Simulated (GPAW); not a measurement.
The system is In3Cu.

```
CELL_PARAMETERS angstrom
4.48277 0.00000 0.00000
0.00000 4.48277 0.00000
0.00000 0.00000 4.48277
ATOMIC_POSITIONS crystal
In 0.50000 0.50000 0.00000
In 0.50000 0.00000 0.50000
In 0.00000 0.50000 0.50000
Cu 0.00000 0.00000 0.00000
```

The cell comes from a database or a generator and needn't be the stable form of this composition.

Base run:

- Program: GPAW 26.7.0
- Functional: PBEsol
- Potentials or basis: PAW data sets generated in the run's folder for this functional
- Cutoff: 600 eV
- Basis: pw
- k mesh: 6 × 6 × 6
- Occupations: fermi-dirac, width 0.05 eV
- Spin: no spin polarisation

Its results: pressure -3.2 GPa.

Q: The run is repeated on the same cell with these changes: functional from PBEsol to LDA; potentials or basis from PAW data sets generated in the run's folder for this functional to the program's PAW data sets (release 1.2.1) made for this functional. What comes out?

A: Pressure -5.3 GPa.

Caveats: with these Cu and Au data sets, volumes or pressures lay over 1.5 % or 2 GPa off other programs in two to four cells of ten.

Not every run made on this cell is shown here.

Wall time of the runs with 4 atoms in the input: LDA band structure, 4.8 min; PBEsol band structure, 4.9 min. They ran on one thread of Arm Neoverse V1. The times give a sense of scale, and aren't a controlled comparison. The hosts were shared with other jobs.
